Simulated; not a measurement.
**Molecular dynamics of Zn$_{4}$Si$_{2}$H$_{3}$O$_{10}$, charge -1**

input.yaml

```yaml
crystal:
  lattice:
    - [-4.225335, 5.41865, 2.583075]
    - [4.225335, -5.41865, 2.583075]
    - [4.225335, 5.41865, -2.583075]
  atoms:
    - { symbol: Zn, position: [0.18003655, 0.24606107, 0.37521342] }
    - { symbol: Zn, position: [0.84184605, 0.78863091, 0.60359016] }
    - { symbol: Zn, position: [0.14036509, 0.77506944, 0.94409364] }
    - { symbol: Zn, position: [0.80370269, 0.17655353, 0.08213064] }
    - { symbol: Si, position: [0.67275487, 0.51156778, 0.14950649] }
    - { symbol: Si, position: [0.36079598, 0.49405477, 0.85121222] }
    - { symbol: H, position: [0.25211241, 0.63753877, 0.36392736] }
    - { symbol: H, position: [0.28861173, 0.91154205, 0.62005418] }
    - { symbol: H, position: [0.47894455, 0.09762206, 0.47863655] }
    - { symbol: O, position: [0.8543692, 0.82526541, 0.36242382] }
    - { symbol: O, position: [0.45177754, 0.48549503, 0.64132422] }
    - { symbol: O, position: [0.84427629, 0.46030762, 0.03874991] }
    - { symbol: O, position: [0.4459335, 0.79032959, 0.96987765] }
    - { symbol: O, position: [0.37642438, 0.20319014, 0.17445947] }
    - { symbol: O, position: [0.0189814, 0.19397954, 0.81322947] }
    - { symbol: O, position: [0.15844625, 0.42504524, 0.25308766] }
    - { symbol: O, position: [0.08768169, 0.79761127, 0.71935682] }
    - { symbol: O, position: [0.57008849, 0.5581609, 0.00512222] }
    - { symbol: O, position: [0.42432461, -0.04459154, 0.50760341] }
total_charge: -1
basis:
  ecutwfc: 420.0
kpoints:
  mp_grid: { grid: [2, 2, 2] }
hamiltonian:
  xc: pbe
  dispersion: d3bj
scf:
  occupations: { method: fermi_dirac, width: 0.05 }
  lower_state_search: "off"
md:
  timestep: 0.5
  n_steps: 120
  ensemble: nvt_nose_hoover
  temperature: 800.0
  initial_velocities: maxwell_boltzmann
  seed: 594915
  nose_hoover: { tau: 100.0, chain_length: 5 }
```

Launched with:

```bash
$ dft run input.yaml --threads 1 --pin off --max-ram 3072MiB --backend cpu --events-out ev --progress --plain --runs-dir out
```

It goes on from the last frame of an earlier run, with new velocities.

Output, in part (step lines):

```
md step     0: t =     0.00 fs  T =   800.0 K  F+E_penalty+E_count = -20274.13818594 eV  E_kin = 1.861344 eV  conserved = -20272.27684195 eV  (13 SCF iters)
[... lines left out ...]
```

The steps, from the saved trajectory:

```
time (fs)  T (K)  potential energy less start (eV)  conserved less start (meV/atom)
      0.0    800                             0.000                             0.00
      2.0    860                            -0.146                            -0.38
      4.0    679                             0.282                             0.01
      6.0    690                             0.251                            -0.22
      8.0    622                             0.410                            -0.20
     10.0    562                             0.553                            -0.11
     12.0    612                             0.434                            -0.19
     14.0    579                             0.515                            -0.09
     16.0    616                             0.427                            -0.22
     18.0    573                             0.533                            -0.02
     20.0    646                             0.362                            -0.28
     22.0    624                             0.419                            -0.05
     24.0    722                             0.193                            -0.12
     26.0    819                            -0.034                            -0.29
     28.0    815                            -0.016                            -0.07
     30.0    872                            -0.150                            -0.27
     32.0    742                             0.162                            -0.04
     34.0    753                             0.134                            -0.17
     36.0    729                             0.197                            -0.08
     38.0    778                             0.081                            -0.28
     40.0    752                             0.150                            -0.09
     42.0    757                             0.141                            -0.13
     44.0    750                             0.159                            -0.27
     46.0    626                             0.456                             0.03
     48.0    672                             0.349                            -0.22
     50.0    642                             0.424                            -0.04
     52.0    739                             0.201                            -0.16
     54.0    761                             0.153                            -0.27
     56.0    712                             0.275                            -0.09
     58.0    766                             0.154                            -0.22
     60.0    704                             0.307                            -0.03
```

All steps were run. The conserved energy stayed within 0.38 meV per atom of its start (net change -0.029 meV per atom), so the integration is sound. A run of 0.06 ps of so small a system gives no equilibrium averages. Limits of this set-up: coarse k mesh, charged cell in a uniform background, uncorrected.

Mean squared displacements from the first frame to the last, about the centre of mass: Zn 0.08 Å², Si 0.03 Å², H 0.44 Å², O 0.09 Å².

Last frame:

```xyz
19
Lattice="-4.2253 5.4187 2.5831 4.2253 -5.4187 2.5831 4.2253 5.4187 -2.5831" Properties=species:S:1:pos:R:3
Zn 1.864 1.778 0.055
Zn 2.551 3.798 2.686
Zn 6.407 1.457 -0.200
Zn -2.317 3.839 2.600
Si 0.073 1.530 2.618
Si 4.230 3.822 0.051
H 3.252 -0.015 1.285
H 4.745 -0.214 1.174
H 0.183 4.024 -0.402
O 1.411 2.234 3.228
O 2.945 3.058 0.801
O -1.191 2.323 3.387
O 5.649 3.301 0.744
O -0.030 1.991 1.067
O 4.267 3.758 -1.571
O 2.298 0.101 0.768
O 5.508 -0.071 0.073
O -0.067 -0.025 3.065
O 0.033 5.081 -0.457
```

The run took 9.8 min on 1 thread of Intel(R) Xeon(R) Platinum 8488C (Sapphire Rapids), with other jobs on the host, peak memory 0.72 GiB.
